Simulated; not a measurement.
# BeMgH (doublet): the correlation ladder at distance Mg2–H3 = 2.326 Å, cc-pVDZ, part 2 of 2

Gaussian basis; cc-pVDZ, core rule «outside noble gas», up to 6 orbitals frozen. Earlier steps stand in the parts before.

### Step 8. CCSDT(Q) on UHF

Input file in.yaml:

```yaml
crystal:
  periodic: [false, false, false]
  atoms:
    - {symbol: Be, position_ang: [0.000000, 0.000000, 2.498476]}
    - {symbol: Mg, position_ang: [0.000000, 0.000000, -0.086238]}
    - {symbol: H, position_ang: [0.000000, 0.000000, -2.412238]}
basis:
  gaussian: {orbitals: cc-pVDZ}
magnetization: {spin_polarized: true, initial_magnetization: 1}
correlation: {method: ccsdt_q, electrons: outside_noble_gas}
```

Run with:

```sh
dft run in.yaml --threads 1 --pin off --events-out ev --progress --plain --max-ram 2393MiB
```

Log:

```text
Functional definition: HF
  name "HF"
  cite "Fock, Z. Phys. 61, 126 (1930) doi:10.1007/BF01340294"
  parent pbe
  exchange = exact_x
  correlation = 0
654 factors; integrals over basis functions are off by at most 1.7e-7 eV
mean field evaluation 1: about -5840.9605 eV, gradient 6.4e0 eV
mean field evaluation 2: about -5840.9859 eV, gradient 6.4e0 eV
mean field evaluation 4: about -5842.3171 eV, gradient 2.0e0 eV
mean field evaluation 8: about -5842.6063 eV, gradient 3.4e-1 eV
mean field evaluation 16: about -5842.6149 eV, gradient 4.3e-6 eV
mean field evaluation 32: about -5842.3410 eV, gradient 1.8e0 eV
mean field evaluation 64: about -5841.4248 eV, gradient 1.1e0 eV
mean field evaluation 96: about -5841.1942 eV, gradient 1.3e0 eV
mean field evaluation 128: about -5839.6389 eV, gradient 3.2e-2 eV
mean field evaluation 160: about -5841.0958 eV, gradient 2.0e0 eV
mean field evaluation 192: about -5841.1981 eV, gradient 2.0e-1 eV
mean field evaluation 224: about -5841.1711 eV, gradient 2.1e-1 eV
mean field evaluation 256: about -5841.2852 eV, gradient 1.0e0 eV
mean field -5842.61490293 eV, -214.7121374161 hartree, gradient 4.3e-6 eV, S^2 0.852316; 10 other end points of the search recorded, 0 dependent functions left out
determinant -5842.61490293 eV, -214.7121374161 hartree, with singles and doubles -5844.73900536 eV, -214.7901967405 hartree
determinant -5841.51669171 eV, -214.6717788983 hartree, with singles and doubles -5843.59501885 eV, -214.7481560117 hartree
determinant -5839.63872453 eV, -214.6027648771 hartree, with singles and doubles -5841.51200574 eV, -214.6716066920 hartree
6 core orbitals not correlated: weight in the atoms' cores, before any rotation towards them, 1.000 or more for the frozen orbitals, at most 0.000 for the correlated occupied ones
reference -5842.61490293 eV, -214.7121374161 hartree; 3, 2 occupied and 28, 29 virtual orbitals, 654 factors
second order -1.37559664 eV of doubles, -0.00000000 eV of singles
cycle   1  -1.76967374 eV  change   -3.9e-1 eV  update   8.2e-2
cycle   2  -2.10443834 eV  change   -3.3e-1 eV  update   4.9e-2
cycle   3  -2.16155032 eV  change   -5.7e-2 eV  update   2.3e-2
cycle   4  -2.18988829 eV  change   -2.8e-2 eV  update   1.2e-2
cycle   5  -2.19692114 eV  change   -7.0e-3 eV  update   6.0e-3
cycle   6  -2.19683864 eV  change    8.2e-5 eV  update   3.4e-3
cycle   7  -2.19746058 eV  change   -6.2e-4 eV  update   2.3e-3
cycle   8  -2.19978183 eV  change   -2.3e-3 eV  update   1.5e-3
cycle   9  -2.20026785 eV  change   -4.9e-4 eV  update   8.9e-4
cycle  10  -2.19961849 eV  change    6.5e-4 eV  update   4.3e-4
cycle  11  -2.19957606 eV  change    4.2e-5 eV  update   2.1e-4
cycle  12  -2.19963857 eV  change   -6.3e-5 eV  update   1.1e-4
cycle  13  -2.19974700 eV  change   -1.1e-4 eV  update   4.9e-5
cycle  14  -2.19975614 eV  change   -9.1e-6 eV  update   2.1e-5
cycle  15  -2.19974137 eV  change    1.5e-5 eV  update   1.0e-5
cycle  16  -2.19973537 eV  change    6.0e-6 eV  update   4.6e-6
cycle  17  -2.19973152 eV  change    3.9e-6 eV  update   2.6e-6
cycle  18  -2.19973031 eV  change    1.2e-6 eV  update   1.5e-6
cycle  19  -2.19973084 eV  change   -5.3e-7 eV  update   8.3e-7
cycle  20  -2.19973154 eV  change   -7.0e-7 eV  update   5.2e-7
cycle  21  -2.19973179 eV  change   -2.5e-7 eV  update   3.3e-7
perturbative correction -0.00230662 eV, -0.0000847669 hartree
Total energy: -5844.81694135 eV, -214.7930608353 hartree
```

Run time: 4.4 s. Hardware: 1 thread of AMD EPYC 7B13, shared host.

From the report: ⟨S²⟩ of the determinant 0.852 (pure doublet: 0.75); correlation -2.2020 eV; T1 0.047; largest double amplitude 0.10.

### Step 9. CASSCF and MRCISD+Q, 3 electrons in 3 orbitals

Edit in.yaml of step 8 so:

```diff
@@ -8,3 +8,3 @@
   gaussian: {orbitals: cc-pVDZ}
-magnetization: {spin_polarized: true, initial_magnetization: 1}
-correlation: {method: ccsdt_q, electrons: outside_noble_gas}
+magnetization: {spin_polarized: false, initial_magnetization: 1}
+correlation: {method: fic_mrcisd_q, electrons: outside_noble_gas, active_space: {window: {electrons: 3, orbitals: 3}}}
```

Launched as before.

Log:

```text
Functional definition: HF
  name "HF"
  cite "Fock, Z. Phys. 61, 126 (1930) doi:10.1007/BF01340294"
  parent pbe
  exchange = exact_x
  correlation = 0
336 factors; integrals over basis functions are off by at most 1.1e-3 eV
mean field evaluation 1: about -5840.9838 eV, gradient 7.2e0 eV
mean field evaluation 2: about -5841.0096 eV, gradient 7.2e0 eV
mean field evaluation 4: about -5842.0912 eV, gradient 2.0e0 eV
mean field evaluation 8: about -5842.4960 eV, gradient 8.1e-1 eV
mean field evaluation 16: about -5842.5282 eV, gradient 4.5e-5 eV
mean field evaluation 32: about -5832.0924 eV, gradient 2.9e-6 eV
mean field evaluation 64: about -5841.2189 eV, gradient 1.1e0 eV
mean field evaluation 96: about -5841.2315 eV, gradient 1.5e-3 eV
mean field -5842.52823986 eV, -214.7089526070 hartree, gradient 1.9e-6 eV, S^2 0.750000; 10 other end points of the search recorded, 0 dependent functions left out
reference -5842.52823986 eV, -214.7089526070 hartree; 9, 8 occupied and 28, 29 virtual orbitals, 336 factors
state -5843.16049707 eV, -214.7321876308 hartree
contracted CI cycle   1: correlation 0.00000000 eV, 0.0000000000 hartree, residual 6.53e0 eV
contracted CI cycle   2: correlation -1.42038873 eV, -0.0521983232 hartree, residual 1.47e0 eV
contracted CI cycle   3: correlation -1.51075780 eV, -0.0555193250 hartree, residual 5.50e-1 eV
contracted CI cycle   4: correlation -1.52368466 eV, -0.0559943784 hartree, residual 2.67e-1 eV
contracted CI cycle   5: correlation -1.52609636 eV, -0.0560830069 hartree, residual 1.28e-1 eV
contracted CI cycle   6: correlation -1.52669478 eV, -0.0561049982 hartree, residual 5.61e-2 eV
contracted CI cycle   7: correlation -1.52681535 eV, -0.0561094293 hartree, residual 2.69e-2 eV
contracted CI cycle   8: correlation -1.52683890 eV, -0.0561102948 hartree, residual 1.09e-2 eV
contracted CI cycle   9: correlation -1.52684265 eV, -0.0561104326 hartree, residual 5.18e-3 eV
contracted CI cycle  10: correlation -1.52684345 eV, -0.0561104618 hartree, residual 2.34e-3 eV
contracted CI cycle  11: correlation -1.52684361 eV, -0.0561104679 hartree, residual 9.45e-4 eV
state -5843.16049707 eV, -214.7321876308 hartree; corrected -5844.81851589 eV, -214.7931186988 hartree
Total energy: -5844.81851589 eV, -214.7931186988 hartree
```

Run time: 1.2 s. Hardware: 1 thread of AMD EPYC 7B13, shared host.

From the report: 9 determinants; active occupations 1.92, 1.00, 0.07.

### Step 10. CASSCF and NEVPT2, 3 electrons in 3 orbitals

Edit in.yaml of step 9 so:

```diff
@@ -9,2 +9,2 @@
 magnetization: {spin_polarized: false, initial_magnetization: 1}
-correlation: {method: fic_mrcisd_q, electrons: outside_noble_gas, active_space: {window: {electrons: 3, orbitals: 3}}}
+correlation: {method: sc_nevpt2, electrons: outside_noble_gas, active_space: {window: {electrons: 3, orbitals: 3}}}
```

Same command.

Log:

```text
Functional definition: HF
  name "HF"
  cite "Fock, Z. Phys. 61, 126 (1930) doi:10.1007/BF01340294"
  parent pbe
  exchange = exact_x
  correlation = 0
336 factors; integrals over basis functions are off by at most 1.1e-3 eV
mean field evaluation 1: about -5840.9838 eV, gradient 7.2e0 eV
mean field evaluation 2: about -5841.0096 eV, gradient 7.2e0 eV
mean field evaluation 4: about -5842.0912 eV, gradient 2.0e0 eV
mean field evaluation 8: about -5842.4960 eV, gradient 8.1e-1 eV
mean field evaluation 16: about -5842.5282 eV, gradient 4.5e-5 eV
mean field evaluation 32: about -5832.0924 eV, gradient 2.9e-6 eV
mean field evaluation 64: about -5841.2189 eV, gradient 1.1e0 eV
mean field evaluation 96: about -5841.2315 eV, gradient 1.5e-3 eV
mean field -5842.52823986 eV, -214.7089526070 hartree, gradient 1.9e-6 eV, S^2 0.750000; 10 other end points of the search recorded, 0 dependent functions left out
reference -5842.52823986 eV, -214.7089526070 hartree; 9, 8 occupied and 28, 29 virtual orbitals, 336 factors
state -5843.16049707 eV, -214.7321876308 hartree
state -5843.16049707 eV, -214.7321876308 hartree; corrected -5844.17054978 eV, -214.7693063834 hartree
Total energy: -5844.17054978 eV, -214.7693063834 hartree
```

Wall time 1 s (1 thread of AMD EPYC 7B13, shared host).

From the report: 9 determinants; active occupations 1.92, 1.00, 0.07.

### Step 11. Full CI

Edit in.yaml of step 10 so:

```diff
@@ -9,2 +9,2 @@
 magnetization: {spin_polarized: false, initial_magnetization: 1}
-correlation: {method: sc_nevpt2, electrons: outside_noble_gas, active_space: {window: {electrons: 3, orbitals: 3}}}
+correlation: {method: fci, electrons: outside_noble_gas}
```

Same command.

Log:

```text
Functional definition: HF
  name "HF"
  cite "Fock, Z. Phys. 61, 126 (1930) doi:10.1007/BF01340294"
  parent pbe
  exchange = exact_x
  correlation = 0
654 factors; integrals over basis functions are off by at most 1.7e-7 eV
mean field evaluation 1: about -5840.9834 eV, gradient 7.2e0 eV
mean field evaluation 2: about -5841.0097 eV, gradient 7.2e0 eV
mean field evaluation 4: about -5842.0903 eV, gradient 2.0e0 eV
mean field evaluation 8: about -5842.4954 eV, gradient 8.0e-1 eV
mean field evaluation 16: about -5842.5283 eV, gradient 3.9e-5 eV
mean field evaluation 32: about -5839.5649 eV, gradient 8.6e0 eV
mean field evaluation 64: about -5842.4269 eV, gradient 1.9e0 eV
mean field evaluation 96: about -5841.2315 eV, gradient 2.6e-6 eV
mean field -5842.52828884 eV, -214.7089544071 hartree, gradient 3.3e-6 eV, S^2 0.750000; 10 other end points of the search recorded, 0 dependent functions left out
mean field evaluation 128: about -5842.6063 eV, gradient 3.4e-1 eV
mean field evaluation 160: about -5842.4100 eV, gradient 1.4e0 eV
mean field evaluation 192: about -5841.2059 eV, gradient 1.1e0 eV
determinant -5842.52828884 eV, -214.7089544071 hartree, with singles and doubles -5844.74282729 eV, -214.7903371941 hartree
determinant -5841.23151726 eV, -214.6612989303 hartree, with singles and doubles -5843.66219974 eV, -214.7506248640 hartree
6 core orbitals not correlated: weight in the atoms' cores, before any rotation towards them, 1.000 or more for the frozen orbitals, at most 0.000 for the correlated occupied ones
reference -5842.52828884 eV, -214.7089544071 hartree; 3, 2 occupied and 28, 29 virtual orbitals, 654 factors
state -5844.81793168 eV, -214.7930972294 hartree
Total energy: -5844.81793168 eV, -214.7930972294 hartree
```

Wall time 5.5 s (1 thread of AMD EPYC 7B13, shared host).

From the report: 528,487 determinants, symmetry A1.

### Step 12. How many determinants matter

Natural occupations of the FCI state about the gap (report; correlated orbitals 1 to 10): 1.914, 1.860, 0.975, 0.083, 0.045, 0.045, 0.018, 0.013, 0.013, 0.008. The count of effectively unpaired electrons, Σ n²(2 − n)², is 1.14; a single determinant of this spin has 1.

### Step 13. The ladder

The yardstick is full CI for this spin, exact in this basis with these frozen cores. Rows without a time come out of other runs: HF, MP2 and CCSD of CCSD(T), CCSDT of CCSDT(Q), CASSCF and MRCISD of the multireference runs. The times of RCCSD(T), UCCSD(T) include forces.

Differences are taken before rounding.

```csv
method,energy from the lowest ROHF (kJ/mol),from FCI (kJ/mol),time
ROHF,0.0,+220.9,
UHF,-8.4,+212.6,
RMP2,-141.9,+79.1,
UMP2,-141.1,+79.8,
CISD,-201.6,+19.3,0.75 s
RCCSD,-212.2,+8.8,
UCCSD,-213.3,+7.6,
RCCSD(T),-217.6,+3.3,2.2 s
UCCSD(T),-218.1,+2.8,2.1 s
BCCD(T),-218.0,+2.9,1.6 s
RCCSDT,-220.5,+0.4,
UCCSDT,-220.6,+0.3,
RCCSDT(Q),-220.8,+0.2,4.2 s
UCCSDT(Q),-220.8,+0.1,4.4 s
CASSCF pair,-61.0,+159.9,
NEVPT2 pair,-158.5,+62.5,1 s
MRCISD pair,-208.3,+12.6,
MRCISD+Q pair,-221.0,-0.1,1.2 s
FCI,-220.9,0,5.5 s
```

Among the levels timed on like hardware and quicker than the yardstick, those that no quicker one beats, quickest first: CISD (0.75 s, +19.3 kJ/mol); MRCISD+Q pair (1.2 s, -0.1 kJ/mol).

### Step 14. Results

The summary covers parts 1 to 2.

```
                         quantity                                                                             value
          FCI from the ROHF energy                                                                        -2.2897 eV
                    RMP2 from FCI                                                                      +79.1 kJ/mol
                    UMP2 from FCI                                                                      +79.8 kJ/mol
                   RCCSD from FCI                                                                       +8.8 kJ/mol
                RCCSD(T) from FCI                                                                       +3.3 kJ/mol
                UCCSD(T) from FCI                                                                       +2.8 kJ/mol
               RCCSDT(Q) from FCI                                                                       +0.2 kJ/mol
               UCCSDT(Q) from FCI                                                                       +0.1 kJ/mol
             NEVPT2 pair from FCI                                                                      +62.5 kJ/mol
           MRCISD+Q pair from FCI                                                                       -0.1 kJ/mol
levels within 1 kcal/mol (43 meV)  RCCSD(T), UCCSD(T), BCCD(T), RCCSDT, UCCSDT, RCCSDT(Q), UCCSDT(Q), MRCISD+Q pair
                    T1 diagnostic                                                                             0.054
   effectively unpaired electrons                                                                              1.14
```

In words: RCCSD(T) misses by +3.3 kJ/mol, 1.5 % of the correlation energy. The occupations are near whole numbers, but T1 = 0.054 shows that the orbitals relax strongly. Of the multireference levels listed MRCISD+Q pair comes nearest in total energy (-0.1 kJ/mol), which doesn't show that its space is the better one. These misses are within one basis, not against nature; the frozen cores of restricted and unrestricted runs differ, which can shift their rows.

Levels on UHF freeze UHF's core orbitals, full CI those of ROHF, so the U rows can settle a little off it for that reason alone.


MRCISD+Q pair reaches 0.1 kJ/mol from the reference in 1.2 s, where FCI took 5.5 s; the quickest level in the cost chart, CISD, takes 0.75 s and misses by 19.3 kJ/mol.
